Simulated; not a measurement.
# LaNi2As2: from the listed structure to its properties, part 2 of 3

The task, for LaNi2As2: find the equilibrium cell and see whether it has a gap, which orbitals make up the states near it and how charge is shared.

DFT LDA, scalar-relativistic, plane waves, PAW. The steps go on from the part before.

### 3 Relaxing cell and atoms

Contents of input.yaml:

```yaml
crystal:
  lattice:
    - [-2.0553376152, 2.0553376152, 5.0182108307]
    - [2.0553376152, -2.0553376152, 5.0182108307]
    - [2.0553376152, 2.0553376152, -5.0182108307]
  atoms:
    - { symbol: La, position: [0.0, 0.0, 0.0] }
    - { symbol: Ni, position: [0.25, 0.75, 0.5] }
    - { symbol: Ni, position: [0.75, 0.25, 0.5] }
    - { symbol: As, position: [0.63816086, 0.63816086, 0.0] }
    - { symbol: As, position: [0.36183914, 0.36183914, 0.0] }
basis:
  ecutwfc: 420
kpoints:
  mp_grid: { grid: [12, 12, 12] }
hamiltonian:
  xc: lda
scf:
  occupations: { method: gaussian, width: 0.1 }
output:
  forces: true
  stress: true
  eigenvalues: true
  write_density: true
  write_potential: true
  elf: true
  volumetric_format: npy
relax:
  adjacent_minimum: "off"
  f_tol: 0.005
  max_steps: 80
  cell: { stress_tol: 0.05 }
```

Run with:

```bash
dft run input.yaml --threads 2 --pin off --max-ram 5120MiB --backend cpu --events-out ev --progress --plain --runs-dir out
```

Log:

```text
Warning: RAYON_NUM_THREADS=2 ignored (pool sized by the plan → 2); use --threads N
Engine: dft, x86_64-unknown-linux-gnu
Pseudopotentials: kind: paw
Pseudopotential: La, paw, valence charge 11, recommended cutoff 420 eV (normal), La.paw
Pseudopotential: Ni, paw, valence charge 18, recommended cutoff 420 eV (normal), Ni.paw
Pseudopotential: As, paw, valence charge 15, recommended cutoff 420 eV (normal), As.paw
Functional definition: SPW92
  exchange = slater_x
  correlation = pw_c
Crystal: 5 atoms, lattice volume = 84.796 Å³
Basis set: ecut = 420 eV, 1677 PW (Γ)
Bands: 47, of which v1, the nominal top of the filled ones, is band 39 counted from 1 (38 counted from 0)
Symmetry: 16 space group operations
Space group: I4/mmm (ITA 139), of the structure as read, at distance tolerance 4.4e-5 Å
k-points: 163 of 1728
Non-local potential: La, projectors of the file, l = 0: 3, l = 1: 2, l = 2: 2, l = 3: 3
Non-local potential: Ni, projectors of the file, l = 0: 3, l = 1: 2, l = 2: 3, l = 3: 1
Non-local potential: As, projectors of the file, l = 0: 2, l = 1: 2, l = 2: 3, l = 3: 1
PAW form: soft (Blöchl's): semilocal exchange-correlation on the pseudo side does not see the compensation charge
PAW frozen core: La, regenerated for the run's functional, and the local potential with it (the file was generated under x = pbe(κ = 0.804, μ = 0.2195149727645171), c = pbe(β = 0.06672455060314922))
PAW frozen core: Ni, regenerated for the run's functional, and the local potential with it (the file was generated under x = pbe(κ = 0.804, μ = 0.2195149727645171), c = pbe(β = 0.06672455060314922))
PAW frozen core: As, regenerated for the run's functional, and the local potential with it (the file was generated under x = pbe(κ = 0.804, μ = 0.2195149727645171), c = pbe(β = 0.06672455060314922))
PAW one-centre angular grid: La, 590 points (default); XC on 64 Gauss nodes
PAW one-centre angular grid: Ni, 590 points (default); XC on 64 Gauss nodes
PAW one-centre angular grid: As, 590 points (default); XC on 64 Gauss nodes
Initial density: superposition of atomic densities (neutral atoms: chi_scale 0, normalization atom), corrected by the library's trained network
Initial wavefunctions: pseudopotential atomic-orbital guess
Functional: x = slater, c = lda
SCF iter   1: F=—  HF=-27174.703326 eV  |F-HF|=—  |Δ(HF+E_count)|=         —  Δρ=9.83e-3  dr2=3.65e-2  ethr=1.77e-3  ⟨swp⟩=5.7  Hψ=26277  notcnv=0
preconditioner: auto → Kerker (q_TF=auto, 2.685 Å⁻¹)  [metal: Δε(μ)=0.016 eV  Ē_g=7.552 eV  σ=0.100 eV  W_gap=0.09  n_scr=32 (ndim 8)  ℏωp=25.2 eV  f_vac=0.000  D(μ)=2.18/eV (n_scr^D=10)]
SCF iter   2: F=—  HF=-27174.693399 eV  |F-HF|=—  |Δ(HF+E_count)|=   9.93e-3  Δρ=3.22e-3  dr2=1.18e-2  ethr=4.74e-5  ⟨swp⟩=2.0  Hψ=16186  notcnv=0  defer=419
SCF iter   3: F=—  HF=-27174.691455 eV  |F-HF|=—  |Δ(HF+E_count)|=   1.94e-3  Δρ=1.76e-3  dr2=4.12e-3  ethr=1.53e-5  ⟨swp⟩=2.0  Hψ=8007  notcnv=0  defer=419
SCF iter   4: F=—  HF=-27174.690656 eV  |F-HF|=—  |Δ(HF+E_count)|=   7.99e-4  Δρ=7.74e-4  dr2=8.94e-4  ethr=5.35e-6  ⟨swp⟩=2.0  Hψ=11544  notcnv=0  defer=419
SCF iter   5: F=—  HF=-27174.690456 eV  |F-HF|=—  |Δ(HF+E_count)|=   2.00e-4  Δρ=1.63e-4  dr2=5.04e-5  ethr=1.16e-6  ⟨swp⟩=2.0  Hψ=11581  notcnv=0  defer=419
SCF iter   6: F=—  HF=-27174.690447 eV  |F-HF|=—  |Δ(HF+E_count)|=   9.35e-6  Δρ=3.71e-5  dr2=2.78e-6  ethr=6.54e-8  ⟨swp⟩=2.0  Hψ=11486  notcnv=0  defer=419
SCF iter   7: F=—  HF=-27174.690446 eV  |F-HF|=—  |Δ(HF+E_count)|=   7.38e-7  Δρ=1.61e-5  dr2=3.11e-7  ethr=3.62e-9  ⟨swp⟩=2.0  Hψ=12535  notcnv=0  defer=419
SCF iter   8: F=-27174.690446 eV  HF=-27174.690446 eV  |F-HF|=2.81e-9  |Δ(HF+E_count)|=   6.50e-8  Δρ=3.04e-6  dr2=8.62e-9  ethr=1.30e-10  ⟨swp⟩=14.4  Hψ=58048  notcnv=0
SCF 1 converged in 8 iterations: F = -27174.690446 eV  dr2 = 8.62e-9
relax step   1: F+E_penalty+E_count = -27174.69044591 eV  Δ(F+E_penalty+E_count) = +0.000e0 eV  max|allowed force component| = 9.450e-2 eV/Å  Δτ_max = 0.0000 Å  P = -4.267 GPa  Ω = 84.796 Å³  (8 SCF iters, dr2 threshold 1.00e-7 eV, accepted)
Crystal: 5 atoms, lattice volume = 80.537 Å³
Basis set: ecut = 420 eV, 1621 PW (Γ)
Initial density: handed on by an earlier stage of this run
Initial wavefunctions: those handed on with the density
iter 1 solved again at ethr=3.55e-5 eV; its pass at ethr=3.10e-3 eV (dr2=2.74e-2 eV) is discarded
SCF iter   1: F=—  HF=-27174.744225 eV  |F-HF|=—  |Δ(HF+E_count)|=         —  Δρ=5.14e-3  dr2=2.70e-2  ethr=3.55e-5  ⟨swp⟩=2.0  Hψ=37255  notcnv=0
preconditioner: auto → Kerker (q_TF=auto, 2.708 Å⁻¹)  [metal: Δε(μ)=0.014 eV  Ē_g=7.796 eV  σ=0.100 eV  W_gap=0.08  n_scr=32 (ndim 8)  ℏωp=25.8 eV  f_vac=0.000  D(μ)=1.63/eV (n_scr^D=10)]
SCF iter   2: F=—  HF=-27174.738696 eV  |F-HF|=—  |Δ(HF+E_count)|=   5.53e-3  Δρ=2.83e-3  dr2=9.73e-3  ethr=3.51e-5  ⟨swp⟩=2.0  Hψ=9497  notcnv=0
SCF iter   3: F=—  HF=-27174.735694 eV  |F-HF|=—  |Δ(HF+E_count)|=   3.00e-3  Δρ=6.47e-4  dr2=4.34e-4  ethr=1.26e-5  ⟨swp⟩=2.0  Hψ=12042  notcnv=0
SCF iter   4: F=—  HF=-27174.735546 eV  |F-HF|=—  |Δ(HF+E_count)|=   1.48e-4  Δρ=2.53e-4  dr2=3.84e-5  ethr=5.64e-7  ⟨swp⟩=2.0  Hψ=13404  notcnv=0
SCF iter   5: F=—  HF=-27174.735527 eV  |F-HF|=—  |Δ(HF+E_count)|=   1.92e-5  Δρ=5.76e-5  dr2=2.92e-6  ethr=4.99e-8  ⟨swp⟩=2.0  Hψ=12966  notcnv=0
SCF iter   6: F=—  HF=-27174.735526 eV  |F-HF|=—  |Δ(HF+E_count)|=   5.18e-7  Δρ=3.98e-5  dr2=9.19e-7  ethr=6.49e-10  ⟨swp⟩=12.2  Hψ=72208  notcnv=0
SCF iter   7: F=-27174.735526 eV  HF=-27174.735526 eV  |F-HF|=1.41e-7  |Δ(HF+E_count)|=   1.37e-7  Δρ=1.46e-5  dr2=1.53e-7  ethr=6.49e-10  ⟨swp⟩=10.1  Hψ=61237  notcnv=0
SCF 2 converged in 7 iterations: F = -27174.735526 eV  dr2 = 1.53e-7
  Residual-converged pass: ⟨swp⟩=1.0  Hψ=8317  notcnv=0  max |occ|·‖R‖ = 7.1e-9 eV (tolerance 1.0e-8 eV)  dr2=1.53e-7  dr2_onsite=4.58e-8  max |Δocc| = 1.1e-10
relax step   2: F+E_penalty+E_count = -27174.73552608 eV  Δ(F+E_penalty+E_count) = -4.508e-2 eV  max|allowed force component| = 1.465e-1 eV/Å  Δτ_max = 0.0484 Å  P = +1.251 GPa  Ω = 80.537 Å³  energy of the carried Pulay correction = +1.219e-3 eV  (7 SCF iters, dr2 threshold 5.00e-7 eV, accepted)
Crystal: 5 atoms, lattice volume = 81.642 Å³
Basis set: ecut = 420 eV, 1637 PW (Γ)
iter 1 solved again at ethr=2.56e-6 eV; its pass at ethr=3.10e-3 eV (dr2=1.97e-3 eV) is discarded
SCF iter   1: F=—  HF=-27174.741463 eV  |F-HF|=—  |Δ(HF+E_count)|=         —  Δρ=1.49e-3  dr2=1.99e-3  ethr=2.56e-6  ⟨swp⟩=2.0  Hψ=34302  notcnv=0
preconditioner: auto → Kerker (q_TF=auto, 2.702 Å⁻¹)  [metal: Δε(μ)=0.014 eV  Ē_g=7.784 eV  σ=0.100 eV  W_gap=0.08  n_scr=32 (ndim 8)  ℏωp=25.7 eV  f_vac=0.000  D(μ)=1.78/eV (n_scr^D=10)]
SCF iter   2: F=—  HF=-27174.741065 eV  |F-HF|=—  |Δ(HF+E_count)|=   3.98e-4  Δρ=7.97e-4  dr2=6.98e-4  ethr=2.56e-6  ⟨swp⟩=1.7  Hψ=7946  notcnv=0
SCF iter   3: F=—  HF=-27174.740860 eV  |F-HF|=—  |Δ(HF+E_count)|=   2.05e-4  Δρ=2.14e-4  dr2=3.98e-5  ethr=9.06e-7  ⟨swp⟩=2.0  Hψ=11851  notcnv=0
SCF iter   4: F=—  HF=-27174.740849 eV  |F-HF|=—  |Δ(HF+E_count)|=   1.05e-5  Δρ=7.30e-5  dr2=3.43e-6  ethr=5.17e-8  ⟨swp⟩=2.0  Hψ=13409  notcnv=0
iter 5 did not close the SCF: its close was put off for the readings that it lacked (scf_convergence_deferred on its scf_iter line)
SCF iter   5: F=-27174.740847 eV  HF=-27174.740848 eV  |F-HF|=1.70e-7  |Δ(HF+E_count)|=   1.43e-6  Δρ=1.70e-5  dr2=2.88e-7  ethr=4.45e-9  ⟨swp⟩=2.0  Hψ=11347  notcnv=0
SCF iter   6: F=-27174.740847 eV  HF=-27174.740847 eV  |F-HF|=6.55e-8  |Δ(HF+E_count)|=   6.57e-8  Δρ=9.68e-6  dr2=5.99e-8  ethr=3.73e-10  ⟨swp⟩=8.1  Hψ=54837  notcnv=0
SCF 3 converged in 6 iterations: F = -27174.740847 eV  dr2 = 5.99e-8
relax step   3: F+E_penalty+E_count = -27174.74084741 eV  Δ(F+E_penalty+E_count) = -5.321e-3 eV  max|allowed force component| = 1.580e-2 eV/Å  Δτ_max = 0.0162 Å  P = -0.300 GPa  Ω = 81.642 Å³  energy of the carried Pulay correction = +8.967e-4 eV  (6 SCF iters, dr2 threshold 5.00e-7 eV, accepted)
[... 12 lines left out ...]
relax step   4: F+E_penalty+E_count = -27174.74107937 eV  Δ(F+E_penalty+E_count) = -2.320e-4 eV  max|allowed force component| = 4.215e-3 eV/Å  Δτ_max = 0.0005 Å  P = +0.026 GPa  Ω = 81.455 Å³  energy of the carried Pulay correction = +9.509e-4 eV  (6 SCF iters, dr2 threshold 3.44e-7 eV, accepted)
[... 11 lines left out ...]
relax step   5: F+E_penalty+E_count = -27174.74111107 eV  Δ(F+E_penalty+E_count) = -3.170e-5 eV  max|allowed force component| = 1.660e-3 eV/Å  Δτ_max = 0.0001 Å  P = +0.004 GPa  Ω = 81.459 Å³  energy of the carried Pulay correction = +9.497e-4 eV  (6 SCF iters, dr2 threshold 1.31e-8 eV, accepted)
Initial wavefunctions: pseudopotential atomic-orbital guess (no wavefunctions were taken with the density)
iter 1 solved again at ethr=2.07e-7 eV; its pass at ethr=3.10e-3 eV (dr2=1.60e-4 eV) is discarded
SCF iter   1: F=—  HF=-27174.740235 eV  |F-HF|=—  |Δ(HF+E_count)|=         —  Δρ=6.07e-5  dr2=6.67e-7  ethr=2.07e-7  ⟨swp⟩=3.8  Hψ=47808  notcnv=0
preconditioner: auto → Kerker (q_TF=auto, 2.703 Å⁻¹)  [metal: Δε(μ)=0.020 eV  Ē_g=7.784 eV  σ=0.100 eV  W_gap=0.11  n_scr=32 (ndim 8)  ℏωp=25.7 eV  f_vac=0.000  D(μ)=1.74/eV (n_scr^D=10)]
SCF iter   2: F=—  HF=-27174.740235 eV  |F-HF|=—  |Δ(HF+E_count)|=   2.05e-7  Δρ=4.40e-5  dr2=5.72e-7  ethr=8.67e-10  ⟨swp⟩=2.6  Hψ=13553  notcnv=0
SCF iter   3: F=—  HF=-27174.740235 eV  |F-HF|=—  |Δ(HF+E_count)|=   3.64e-8  Δρ=3.50e-6  dr2=4.56e-9  ethr=7.43e-10  ⟨swp⟩=2.7  Hψ=12782  notcnv=0
SCF iter   4: F=—  HF=-27174.740235 eV  |F-HF|=—  |Δ(HF+E_count)|=   3.58e-8  Δρ=1.99e-6  dr2=2.05e-9  ethr=5.92e-12  ⟨swp⟩=3.0  Hψ=15275  notcnv=0
SCF iter   5: F=—  HF=-27174.740235 eV  |F-HF|=—  |Δ(HF+E_count)|=   2.59e-9  Δρ=1.20e-6  dr2=1.11e-9  ethr=2.67e-12  ⟨swp⟩=2.0  Hψ=13939  notcnv=0
SCF iter   6: F=—  HF=-27174.740235 eV  |F-HF|=—  |Δ(HF+E_count)|=  1.67e-10  Δρ=9.12e-7  dr2=3.72e-10  ethr=1.44e-12  ⟨swp⟩=3.0  Hψ=13675  notcnv=0
SCF iter   7: F=-27174.740235 eV  HF=-27174.740235 eV  |F-HF|=2.55e-11  |Δ(HF+E_count)|=  8.37e-11  Δρ=2.46e-7  dr2=3.16e-11  ethr=1.00e-12  ⟨swp⟩=5.2  Hψ=40770  notcnv=0
SCF 6 converged in 7 iterations: F = -27174.740235 eV  dr2 = 3.16e-11
relax step   6: F+E_penalty+E_count = -27174.74023478 eV  Δ(F+E_penalty+E_count) = +8.763e-4 eV  max|allowed force component| = 1.835e-3 eV/Å  Δτ_max = 0.0000 Å  P = -0.000 GPa  Ω = 81.459 Å³  stress off target by 4.17e-2 GPa  SCF on the basis re-selected at this cell (its energy is not comparable with the rows above)  (7 SCF iters)
basis re-selected at this cell: Δ(F+E_penalty+E_count) = +8.763e-4 eV, ΔP = -0.004 GPa vs the last step (what re-selecting the basis moved, of the pressure what is left beyond the Pulay correction that the steps carried, after the strain that the cell walked since its last selection, with what the two solves' SCF thresholds leave and, on support functions, any second-order correction that the steps lacked; it is no measure of the basis error at this ecutwfc). This SCF's stress stands 4.17e-2 GPa from its target on what of the cell is left free (relax.cell.stress_tol is 5.00e-2 GPa) and its largest allowed force component is 1.83e-3 eV/Å (relax.f_tol is 5.00e-3 eV/Å): within both
SCF converged after 7 iterations
Free energy (F): -27174.740235 eV
Harris-Foulkes:  -27174.740235 eV  (|F-HF|=2.55e-11)
Internal energy: -27174.731549 eV  (E = F + TS)
E sigma→0 (E₀):  -27174.735892 eV
Entropy (-TS):   -0.008686 eV (-1.737 meV/atom)
Fermi energy:    15.910601 eV
--- Per-component energies (eV) ---
  E_band       = -955.589133
  E_kinetic    = 980.792325
  E_local      = -12605.411346  (includes V_loc(G=0)·N_el)
  E_nonlocal   = 58.731556
  E_hartree    = 5914.820443
  E_xc         = -470.774362
  E_vxc        = -532.673173  (∫ρ·V_xc dr)
  E_paw        = -11890.194625  (= ΣΔE_a)
  E_vpaw       = -686.669698  (= ΣTr[D̂ρ^β])
  E_aug_tail   = 0.000880  (compensation charges beyond the density's cutoff)
  E_ewald      = -9168.037838
  E_core_change = 5.341417  (= ΣΔE_core)
  E_smearing   = -0.008686  (= −TS)
  E_closure    = 0.000000  (closes the sum)
  Σ components = -27174.740235   (vs F -27174.740235, Δ=0.00e0)
--- Forces (eV/Å), atoms counted from 1 ---
  atom   1  La    -0.00000000     0.00000000     0.00000000
  atom   2  Ni    -0.00000000     0.00000000     0.00000000
  atom   3  Ni     0.00000000    -0.00000000     0.00000000
  atom   4  As     0.00000000    -0.00000000    -0.00183469
  atom   5  As    -0.00000000    -0.00000000     0.00183469
  max |Σ_I F_I| component: 1.73e-18 eV/Å
--- Stress (GPa, compression-positive) ---
        0.020494       0.000000       0.000000
        0.000000       0.020494       0.000000
        0.000000       0.000000      -0.041655
  P = ⅓ Tr σ = -0.0002 GPa (-0.002 kbar)
--- Band table (eV; the first three rows and the last of 163) ---
  k-point 0: bands = ["-86.5249", "-86.5216", "-47.4209", "-47.4165", "-47.3708", "-47.3708", "-47.3481", "-47.3481", "-20.2255", "-20.1897", "-20.1897", "-20.1736", "-20.1736", "-20.1704", "-20.1109", "-20.1106", "-20.1029", "-20.0984", "-16.4468", "-0.3532", "-0.0973", "-0.0973", "2.2899", "5.3375", "9.1164", "11.9614", "11.9614", "12.1864", "12.1864", "12.8613", "12.9393", "13.9048", "14.1174", "14.2100", "14.2100", "14.3295", "14.8859", "14.9747", "16.3594", "16.3594", "17.4779", "18.2057", "18.3000", "18.3820", "18.3820", "18.8468", "18.8468"]
  k-point 1: bands = ["-86.5248", "-86.5218", "-47.4207", "-47.4166", "-47.3710", "-47.3691", "-47.3498", "-47.3480", "-20.2255", "-20.1900", "-20.1897", "-20.1737", "-20.1735", "-20.1703", "-20.1108", "-20.1104", "-20.1029", "-20.0985", "-16.4422", "-0.3395", "-0.1976", "-0.1265", "2.4762", "5.2841", "9.2303", "11.6818", "11.8800", "11.9803", "12.2678", "12.9287", "13.0286", "13.8914", "14.1043", "14.1775", "14.1863", "14.2577", "14.8806", "15.0389", "15.9463", "16.6213", "17.6844", "18.2020", "18.3081", "18.3639", "18.3659", "18.5271", "18.8988"]
  k-point 2: bands = ["-86.5245", "-86.5220", "-47.4203", "-47.4170", "-47.3714", "-47.3646", "-47.3544", "-47.3476", "-20.2255", "-20.1909", "-20.1899", "-20.1740", "-20.1732", "-20.1701", "-20.1106", "-20.1099", "-20.1028", "-20.0988", "-16.4295", "-0.3919", "-0.3043", "-0.2053", "2.8921", "5.1650", "9.4434", "11.1819", "11.2093", "12.0418", "12.4326", "13.0467", "13.2286", "13.8758", "14.0308", "14.0916", "14.0987", "14.1343", "14.9091", "15.1170", "15.4690", "17.2102", "18.0375", "18.1399", "18.3030", "18.3033", "18.3070", "18.4059", "18.6448"]
  k-point 162: bands = ["-86.5249", "-86.5216", "-47.4209", "-47.4164", "-47.3708", "-47.3708", "-47.3481", "-47.3481", "-20.2267", "-20.1919", "-20.1919", "-20.1713", "-20.1713", "-20.1692", "-20.1125", "-20.1089", "-20.1009", "-20.1003", "-16.4434", "-0.6515", "-0.1013", "-0.1013", "3.4240", "4.0369", "10.5424", "11.8209", "11.8209", "12.1376", "12.1376", "12.5537", "12.8869", "13.0724", "14.3376", "14.6052", "14.6052", "14.9746", "15.5007", "15.9422", "16.3439", "17.6742", "17.7661", "17.7661", "17.9282", "17.9282", "18.1005", "18.2537", "18.5884"]
--- Relaxed structure (5 steps of the walk, 5 accepted, 1 SCFs on fresh bases) ---
  F+E_penalty+E_count = -27174.74023478 eV   max|allowed force component| = 1.835e-3 eV/Å   (the final SCF, on the basis selected at the relaxed cell)
  cell:  # Å, volume = 81.4590 Å³
    - [-2.0320636614016996, 2.0320636614016996, 4.931791713250463]
    - [2.0320636614016996, -2.0320636614016996, 4.931791713250463]
    - [2.0320636614016996, 2.0320636614016996, -4.931791713250463]
  atoms:
    - { symbol: La, position: [-1.3827426024943056e-19, -1.3827426024943056e-19, 1.2298626918100144e-35] }
    - { symbol: Ni, position: [0.25, 0.75, 0.5] }
    - { symbol: Ni, position: [0.75, 0.25, 0.5] }
    - { symbol: As, position: [0.6349962537390381, 0.6349962537390381, -3.398337588114509e-36] }
    - { symbol: As, position: [0.365003746260962, 0.365003746260962, -4.5173978919812015e-36] }
```

Wall time 3.2 min (2 threads of AMD EPYC (Zen 3), shared host); peak memory 0.81 GiB.

Step by step:

```
step  energy from step 1 (eV/cell)  largest force component (eV/Å)  pressure (GPa)  volume (Å³)
   1                        0.0000                          0.0945           -4.27        84.80
   2                       -0.0451                          0.1465            1.25        80.54
   3                       -0.0504                          0.0158           -0.30        81.64
   4                       -0.0506                          0.0042            0.03        81.45
   5                       -0.0507                          0.0017            0.00        81.46
   6                       -0.0498                          0.0018            0.00        81.46
```

Step 1 is the start. Step 6 repeats the geometry before it on a plane-wave basis chosen anew for that cell, so its energy need not be comparable with the rows above.

Lengths and angles in the start's conventional setting:

|  | before | after | change |
| --- | --- | --- | --- |
| a (Å) | 4.111 | 4.064 | -1.1 % |
| b (Å) | 4.111 | 4.064 | -1.1 % |
| c (Å) | 10.036 | 9.864 | -1.7 % |
| volume (Å³/atom) | 16.96 | 16.29 | -3.9 % |
| shortest distance (Å) | 2.342 | 2.327 | -0.6 % |
| space group (0.01 Å) | I4/mmm | I4/mmm | same |

Forces and stress were held to the start's 16 operations: a distortion of lower symmetry was not tested.

The maps below are laid out on this run's own conventional cell (a, b, c = 4.064, 4.064, 9.864 Å).

Density in a lattice plane of the grid's cell (edges 4.06 and 9.86 Å, at 0.000 of the third edge), which holds La and Ni and As.

Ten even steps from ' ' (0.07 e/Å³) to '@' (54.22 e/Å³):
```
                    
                    
                    
          ..        
        ::@@::      
          ..        
++..              ..
::                  
                    
                    
                    
::                  
++..              ..
          ..        
        ::@@::      
          ..        
                    
                    
                    
                    
```
Columns run along the first of these edges and rows up along the second, over one cell in 10 and 20 even steps from the bottom left corner. Atoms in the plane (fractional): La at (0.00, 0.00), Ni at (0.50, 0.25), Ni at (0.50, 0.75), As at (0.00, 0.64), As at (0.00, 0.36).

ELF in the same plane.

Ten even steps from ' ' (0.02) to '@' (0.84):
```
**@@@@--......--@@@@
@@%%--..::--::..--%%
......::::::::::....
..::::::--==--::::::
++++--::==%%==::--++
++****::--==--::****
::--##++::::::++##--
::==####==--==####==
******==::..::==****
**++==::..  ..::==++
******==::..::==****
::==####==--==####==
::--##++::::::++##--
++****::--==--::****
++++--::==%%==::--++
..::::::--==--::::::
......::::::::::....
@@%%--..::--::..--%%
**@@@@--......--@@@@
  ==@@++      ++@@==
```
Columns run along the first of these edges and rows up along the second, over one cell in 10 and 20 even steps from the bottom left corner. Atoms in the plane (fractional): La at (0.00, 0.00), Ni at (0.50, 0.25), Ni at (0.50, 0.75), As at (0.00, 0.64), As at (0.00, 0.36).

Both are smooth fields of the valence electrons: close to the nuclei they are not physical.

Outside the cores ELF peaks at 0.66 beside As, off the lines to its neighbours, 0.9 Å from As.

(Part 2 of 3 ends here.)
